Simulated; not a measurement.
# FeCo3: magnetic order and moments, part 2 of 2

This session on FeCo3 sets out to see how the held total moment moves the results.

DFT r2SCAN, scalar-relativistic, plane waves, PAW. Earlier steps stand in the parts before.

**7. Held total moment: 10 μB**

Contents of input.yaml:

```yaml
crystal:
  lattice:
    - [3.53570262, 0.0, 0.0]
    - [0.0, 3.53570262, 0.0]
    - [0.0, 0.0, 3.53570262]
  atoms:
    - { symbol: Fe, position: [0.0, 0.0, 0.0] }
    - { symbol: Co, position: [0.5, 0.5, 0.0] }
    - { symbol: Co, position: [0.5, 0.0, 0.5] }
    - { symbol: Co, position: [0.0, 0.5, 0.5] }
basis:
  ecutwfc: 500
kpoints:
  mp_grid: { grid: [12, 12, 12] }
hamiltonian:
  xc: r2scan
scf:
  occupations: { method: gaussian, width: 0.1 }
  lower_state_search: "off"
output:
  forces: true
  stress: true
  eigenvalues: true
magnetization:
  spin_polarized: true
  initial_magnetization: 10.0
  spin_locking: { lock_magnetization: hard }
```

Started as:

```bash
$ dft run input.yaml --threads 1 --pin off --max-ram 2560MiB --backend cpu --events-out ev --progress --plain --runs-dir out
```

What it wrote, cut to the lines that bear on the results:

```text
Warning: This run holds its total moment fixed (magnetization.spin_locking.lock_magnetization: hard) and mixes its density by anderson or broyden (scf.mixing.algorithm, typed or taken by auto). Slabs with a fixed moment have converged under broyden above another state at the same moment, [...]
Warning: output.stress: scf.convergence.dr2_threshold = 1e-7 eV (the SCF's general default) is looser than the 4e-10 eV advised for a printed stress (1e-10 eV for each atom of the cell: 4). What an SCF threshold leaves in a stress goes as its square root, and in the free energy as the [...]
Warning: RAYON_NUM_THREADS=1 ignored (pool sized by the plan → 1); use --threads N
[...]
Pseudopotentials: kind: paw
Pseudopotential: Fe, paw, valence charge 16, recommended cutoff 500 eV (meta_gga), Fe.paw
Pseudopotential: Co, paw, valence charge 17, recommended cutoff 500 eV (meta_gga), Co.paw
Functional definition: r2SCAN
[...]
Crystal: 4 atoms, lattice volume = 44.201 Å³
Basis set: ecut = 500 eV, 1141 PW (Γ), exchange–correlation on 108×108×108 points (64 copies of the dense FFT grid, shifted against one another)
[...]
this state was not tested for a lower state beside it, because the mixer in use, unlike msr1, does not test its closes by its own steps (another_mixer; see scf.mixing.algorithm and scf.lower_state_search)
SCF converged after 17 iterations
Magnetization: 10.0000 μB (38.5000 up, 28.5000 down)
Absolute magnetization: 10.3378 μB (∫|ρ↑−ρ↓|, with the PAW one-centre terms)
Spin contamination: 0.1610 ħ² per cell (⟨S²⟩ above its minimum at these occupations)
Per-site moments (μB) at R_I (Å): [(3.2811894975357103, 1.0312992107801802), (2.275138195973123, 1.0312992107801802), (2.275138195973124, 1.0312992107801802), (2.275138195973125, 1.0312992107801802)]
Free energy (F): -19879.728214 eV
[...]
E sigma→0 (E₀):  -19879.718592 eV
Entropy (-TS):   -0.019245 eV (-4.811 meV/atom)
Fermi energy:    19.384302 (↑ 20.338620, ↓ 18.429984) eV
[...]
--- Forces (eV/Å), atoms counted from 1 ---
  atom   1  Fe    -0.00000000     0.00000000    -0.00000000
  atom   2  Co     0.00000000     0.00000000     0.00000000
  atom   3  Co     0.00000000    -0.00000000    -0.00000000
  atom   4  Co     0.00000000     0.00000000    -0.00000000
[...]
--- Stress (GPa, compression-positive) ---
       13.122452       0.000000       0.000000
        0.000000      13.122452       0.000000
        0.000000       0.000000      13.122452
  P = ⅓ Tr σ = 13.1225 GPa (131.225 kbar)
--- Band table (eV; the first three rows and the last of 168) ---
[...]
```

Wall time 35 s (1 thread of Intel Xeon 6975P-C (Granite Rapids), shared host); peak memory 0.68 GiB.

Read-out: -4969.9296 eV/atom at zero smearing, pressure 13.12 GPa and no gap on the mesh. Site moments in spheres: Fe +3.28, Co +2.28 (×3) μB; cell moment 10.00 μB. The log warns that the state wasn't tested for a lower one.

**8. Held total moment set to 12.5 μB**

input.yaml, as its differences from that of step 7:

```diff
@@ -25,3 +25,3 @@
   spin_polarized: true
-  initial_magnetization: 10.0
+  initial_magnetization: 12.5
   spin_locking: { lock_magnetization: hard }
```

Started as:

```bash
$ dft run input.yaml --threads 1 --pin off --max-ram 2560MiB --backend cpu --events-out ev --progress --plain --runs-dir out
```

What it wrote, cut to the lines that bear on the results:

```text
Warning: This run holds its total moment fixed (magnetization.spin_locking.lock_magnetization: hard) and mixes its density by anderson or broyden (scf.mixing.algorithm, typed or taken by auto). Slabs with a fixed moment have converged under broyden above another state at the same moment, [...]
Warning: output.stress: scf.convergence.dr2_threshold = 1e-7 eV (the SCF's general default) is looser than the 4e-10 eV advised for a printed stress (1e-10 eV for each atom of the cell: 4). What an SCF threshold leaves in a stress goes as its square root, and in the free energy as the [...]
Warning: RAYON_NUM_THREADS=1 ignored (pool sized by the plan → 1); use --threads N
[...]
[... 4 set-up lines as earlier in the session ...]
[...]
Crystal: 4 atoms, lattice volume = 44.201 Å³
Basis set: ecut = 500 eV, 1141 PW (Γ), exchange–correlation on 108×108×108 points (64 copies of the dense FFT grid, shifted against one another)
[...]
this state was not tested for a lower state beside it, because the mixer in use, unlike msr1, does not test its closes by its own steps (another_mixer; see scf.mixing.algorithm and scf.lower_state_search)
SCF converged after 18 iterations
Magnetization: 12.5000 μB (39.7500 up, 27.2500 down)
Absolute magnetization: 12.5037 μB (∫|ρ↑−ρ↓|, with the PAW one-centre terms)
Spin contamination: 0.0770 ħ² per cell (⟨S²⟩ above its minimum at these occupations)
Per-site moments (μB) at R_I (Å): [(3.763767485589858, 1.0312992107801802), (2.7356502854875795, 1.0312992107801802), (2.735650285487581, 1.0312992107801802), (2.7356502854875777, 1.0312992107801802)]
Free energy (F): -19875.597941 eV
[...]
E sigma→0 (E₀):  -19875.587259 eV
Entropy (-TS):   -0.021364 eV (-5.341 meV/atom)
Fermi energy:    20.681811 (↑ 23.201696, ↓ 18.161925) eV
[...]
--- Forces (eV/Å), atoms counted from 1 ---
  atom   1  Fe    -0.00000000     0.00000000    -0.00000000
  atom   2  Co    -0.00000000     0.00000000     0.00000000
  atom   3  Co     0.00000000    -0.00000000     0.00000000
  atom   4  Co     0.00000000     0.00000000     0.00000000
[...]
--- Stress (GPa, compression-positive) ---
       37.097818       0.000000       0.000000
        0.000000      37.097818       0.000000
        0.000000      -0.000000      37.097818
  P = ⅓ Tr σ = 37.0978 GPa (370.978 kbar)
--- Band table (eV; the first three rows and the last of 168) ---
[...]
```

Wall time 32 s (1 thread of Intel Xeon 6975P-C (Granite Rapids), shared host); peak memory 0.69 GiB.

Result: -4968.8968 eV/atom at zero smearing, pressure 37.10 GPa and no gap on the mesh. Site moments in spheres: Fe +3.76, Co +2.74 (×3) μB; cell moment 12.50 μB. The log warns that the state wasn't tested for a lower one.

**9. Held total moment set to 15 μB**

input.yaml, as its differences from that of step 8:

```diff
@@ -25,3 +25,3 @@
   spin_polarized: true
-  initial_magnetization: 12.5
+  initial_magnetization: 15.0
   spin_locking: { lock_magnetization: hard }
```

Started as:

```bash
$ dft run input.yaml --threads 1 --pin off --max-ram 2560MiB --backend cpu --events-out ev --progress --plain --runs-dir out
```

What it wrote, cut to the lines that bear on the results:

```text
Warning: This run holds its total moment fixed (magnetization.spin_locking.lock_magnetization: hard) and mixes its density by anderson or broyden (scf.mixing.algorithm, typed or taken by auto). Slabs with a fixed moment have converged under broyden above another state at the same moment, [...]
Warning: output.stress: scf.convergence.dr2_threshold = 1e-7 eV (the SCF's general default) is looser than the 4e-10 eV advised for a printed stress (1e-10 eV for each atom of the cell: 4). What an SCF threshold leaves in a stress goes as its square root, and in the free energy as the [...]
Warning: RAYON_NUM_THREADS=1 ignored (pool sized by the plan → 1); use --threads N
[...]
[... 4 set-up lines as earlier in the session ...]
[...]
Crystal: 4 atoms, lattice volume = 44.201 Å³
Basis set: ecut = 500 eV, 1141 PW (Γ), exchange–correlation on 108×108×108 points (64 copies of the dense FFT grid, shifted against one another)
[...]
this state was not tested for a lower state beside it, because the mixer in use, unlike msr1, does not test its closes by its own steps (another_mixer; see scf.mixing.algorithm and scf.lower_state_search)
SCF converged after 16 iterations
Magnetization: 15.0000 μB (41.0000 up, 26.0000 down)
Absolute magnetization: 15.0000 μB (∫|ρ↑−ρ↓|, with the PAW one-centre terms)
Spin contamination: 0.0510 ħ² per cell (⟨S²⟩ above its minimum at these occupations)
Per-site moments (μB) at R_I (Å): [(4.235875619096855, 1.0312992107801802), (3.207771536840549, 1.0312992107801802), (3.207771536840546, 1.0312992107801802), (3.207771536840544, 1.0312992107801802)]
Free energy (F): -19867.495338 eV
[...]
E sigma→0 (E₀):  -19867.487003 eV
Entropy (-TS):   -0.016670 eV (-4.168 meV/atom)
Fermi energy:    21.675677 (↑ 25.439641, ↓ 17.911713) eV
[...]
--- Forces (eV/Å), atoms counted from 1 ---
  atom   1  Fe    -0.00000000     0.00000000    -0.00000000
  atom   2  Co     0.00000000    -0.00000000    -0.00000000
  atom   3  Co     0.00000000    -0.00000000     0.00000000
  atom   4  Co     0.00000000    -0.00000000     0.00000000
[...]
--- Stress (GPa, compression-positive) ---
       75.375436       0.000000       0.000000
       -0.000000      75.375436       0.000000
        0.000000       0.000000      75.375436
  P = ⅓ Tr σ = 75.3754 GPa (753.754 kbar)
--- Band table (eV; the first three rows and the last of 168) ---
[...]
```

Wall time 32 s (1 thread of Intel Xeon 6975P-C (Granite Rapids), shared host); peak memory 0.68 GiB.

Read-out: -4966.8718 eV/atom at zero smearing, pressure 75.38 GPa and no gap on the mesh. Site moments in spheres: Fe +4.24, Co +3.21 (×3) μB; cell moment 15.00 μB. The log warns that the state wasn't tested for a lower one.

**10. Held total moment set to 17.5 μB**

input.yaml, as its differences from that of step 9:

```diff
@@ -25,3 +25,3 @@
   spin_polarized: true
-  initial_magnetization: 15.0
+  initial_magnetization: 17.5
   spin_locking: { lock_magnetization: hard }
```

Started as:

```bash
$ dft run input.yaml --threads 1 --pin off --max-ram 2560MiB --backend cpu --events-out ev --progress --plain --runs-dir out
```

What it wrote, cut to the lines that bear on the results:

```text
Warning: This run holds its total moment fixed (magnetization.spin_locking.lock_magnetization: hard) and mixes its density by anderson or broyden (scf.mixing.algorithm, typed or taken by auto). Slabs with a fixed moment have converged under broyden above another state at the same moment, [...]
Warning: output.stress: scf.convergence.dr2_threshold = 1e-7 eV (the SCF's general default) is looser than the 4e-10 eV advised for a printed stress (1e-10 eV for each atom of the cell: 4). What an SCF threshold leaves in a stress goes as its square root, and in the free energy as the [...]
Warning: RAYON_NUM_THREADS=1 ignored (pool sized by the plan → 1); use --threads N
[...]
[... 4 set-up lines as earlier in the session ...]
[...]
Crystal: 4 atoms, lattice volume = 44.201 Å³
Basis set: ecut = 500 eV, 1141 PW (Γ), exchange–correlation on 108×108×108 points (64 copies of the dense FFT grid, shifted against one another)
[...]
this state was not tested for a lower state beside it, because the mixer in use, unlike msr1, does not test its closes by its own steps (another_mixer; see scf.mixing.algorithm and scf.lower_state_search)
SCF converged after 18 iterations
Magnetization: 17.5000 μB (42.2500 up, 24.7500 down)
Absolute magnetization: 17.5000 μB (∫|ρ↑−ρ↓|, with the PAW one-centre terms)
Spin contamination: 0.0285 ħ² per cell (⟨S²⟩ above its minimum at these occupations)
Per-site moments (μB) at R_I (Å): [(4.638489254480292, 1.0312992107801802), (3.6429688758408187, 1.0312992107801802), (3.6429688758408165, 1.0312992107801802), (3.6429688758408165, 1.0312992107801802)]
Free energy (F): -19856.315812 eV
[...]
E sigma→0 (E₀):  -19856.305793 eV
Entropy (-TS):   -0.020039 eV (-5.010 meV/atom)
Fermi energy:    22.501039 (↑ 27.556286, ↓ 17.445792) eV
[...]
--- Forces (eV/Å), atoms counted from 1 ---
  atom   1  Fe    -0.00000000     0.00000000     0.00000000
  atom   2  Co     0.00000000    -0.00000000     0.00000000
  atom   3  Co     0.00000000    -0.00000000    -0.00000000
  atom   4  Co     0.00000000    -0.00000000    -0.00000000
[...]
--- Stress (GPa, compression-positive) ---
      118.508124       0.000000       0.000000
        0.000000     118.508124       0.000000
        0.000000       0.000000     118.508124
  P = ⅓ Tr σ = 118.5081 GPa (1185.081 kbar)
--- Band table (eV; the first three rows and the last of 168) ---
[...]
```

Wall time 36 s (1 thread of Intel Xeon 6975P-C (Granite Rapids), shared host); peak memory 0.69 GiB.

Read-out: -4964.0764 eV/atom at zero smearing, pressure 118.51 GPa and no gap on the mesh. Site moments in spheres: Fe +4.64, Co +3.64 (×3) μB; cell moment 17.50 μB. The log warns that the state wasn't tested for a lower one.

**11. Held total moment set to 20 μB**

input.yaml, as its differences from that of step 10:

```diff
@@ -25,3 +25,3 @@
   spin_polarized: true
-  initial_magnetization: 17.5
+  initial_magnetization: 20.0
   spin_locking: { lock_magnetization: hard }
```

Started as:

```bash
$ dft run input.yaml --threads 1 --pin off --max-ram 2560MiB --backend cpu --events-out ev --progress --plain --runs-dir out
```

What it wrote, cut to the lines that bear on the results:

```text
Warning: This run holds its total moment fixed (magnetization.spin_locking.lock_magnetization: hard) and mixes its density by anderson or broyden (scf.mixing.algorithm, typed or taken by auto). Slabs with a fixed moment have converged under broyden above another state at the same moment, [...]
Warning: output.stress: scf.convergence.dr2_threshold = 1e-7 eV (the SCF's general default) is looser than the 4e-10 eV advised for a printed stress (1e-10 eV for each atom of the cell: 4). What an SCF threshold leaves in a stress goes as its square root, and in the free energy as the [...]
Warning: RAYON_NUM_THREADS=1 ignored (pool sized by the plan → 1); use --threads N
[...]
[... 4 set-up lines as earlier in the session ...]
[...]
Crystal: 4 atoms, lattice volume = 44.201 Å³
Basis set: ecut = 500 eV, 1141 PW (Γ), exchange–correlation on 108×108×108 points (64 copies of the dense FFT grid, shifted against one another)
[...]
this state was not tested for a lower state beside it, because the mixer in use, unlike msr1, does not test its closes by its own steps (another_mixer; see scf.mixing.algorithm and scf.lower_state_search)
SCF converged after 21 iterations
Magnetization: 20.0000 μB (43.5000 up, 23.5000 down)
Absolute magnetization: 20.0000 μB (∫|ρ↑−ρ↓|, with the PAW one-centre terms)
Spin contamination: 0.0154 ħ² per cell (⟨S²⟩ above its minimum at these occupations)
Per-site moments (μB) at R_I (Å): [(5.0396406881372755, 1.0312992107801802), (4.065745220330364, 1.0312992107801802), (4.065745220330361, 1.0312992107801802), (4.065745220330365, 1.0312992107801802)]
Free energy (F): -19842.548429 eV
[...]
E sigma→0 (E₀):  -19842.539134 eV
Entropy (-TS):   -0.018589 eV (-4.647 meV/atom)
Fermi energy:    23.191703 (↑ 29.120344, ↓ 17.263063) eV
[...]
--- Forces (eV/Å), atoms counted from 1 ---
  atom   1  Fe    -0.00000000     0.00000000     0.00000000
  atom   2  Co     0.00000000     0.00000000     0.00000000
  atom   3  Co    -0.00000000    -0.00000000     0.00000000
  atom   4  Co     0.00000000    -0.00000000     0.00000000
[...]
--- Stress (GPa, compression-positive) ---
      168.430037      -0.000000      -0.000000
        0.000000     168.430037       0.000000
        0.000000       0.000000     168.430037
  P = ⅓ Tr σ = 168.4300 GPa (1684.300 kbar)
--- Band table (eV; the first three rows and the last of 168) ---
[...]
```

Run time: 42 s. Hardware: 1 thread of Intel Xeon 6975P-C (Granite Rapids), shared host; peak memory 0.7 GiB.

Result: -4960.6348 eV/atom at zero smearing, pressure 168.43 GPa and no gap on the mesh. Site moments in spheres: Fe +5.04, Co +4.07 (×3) μB; cell moment 20.00 μB. The log warns that the state wasn't tested for a lower one.

**12. The sweep of the held total moment side by side**

The total moment of the cell is held at each value, at fixed atoms.

| held moment (μB/cell) | energy above the lowest (meV/atom) | pressure (GPa) |
| --- | --- | --- |
| 0.00 | 648 | -24.7 |
| 5.00 | 272 | -11.8 |
| 7.50 | 0.00 | -3.5 |
| 10.00 | 199 | 13.1 |
| 12.50 | 1232 | 37.1 |
| 15.00 | 3257 | 75.4 |
| 17.50 | 6052 | 118.5 |
| 20.00 | 9494 | 168.4 |

**13. Summary of results**

What follows sums up all 2 parts.

| quantity | value |
| --- | --- |
| held moment of lowest energy | 7.50 μB/cell |

**Reading.** The energy is lowest at 7.50 μB per cell on this grid, 648 meV/atom under the state without net moment. The pressure climbs by 193.1 GPa from the first to the last point: a larger moment wants a larger cell.
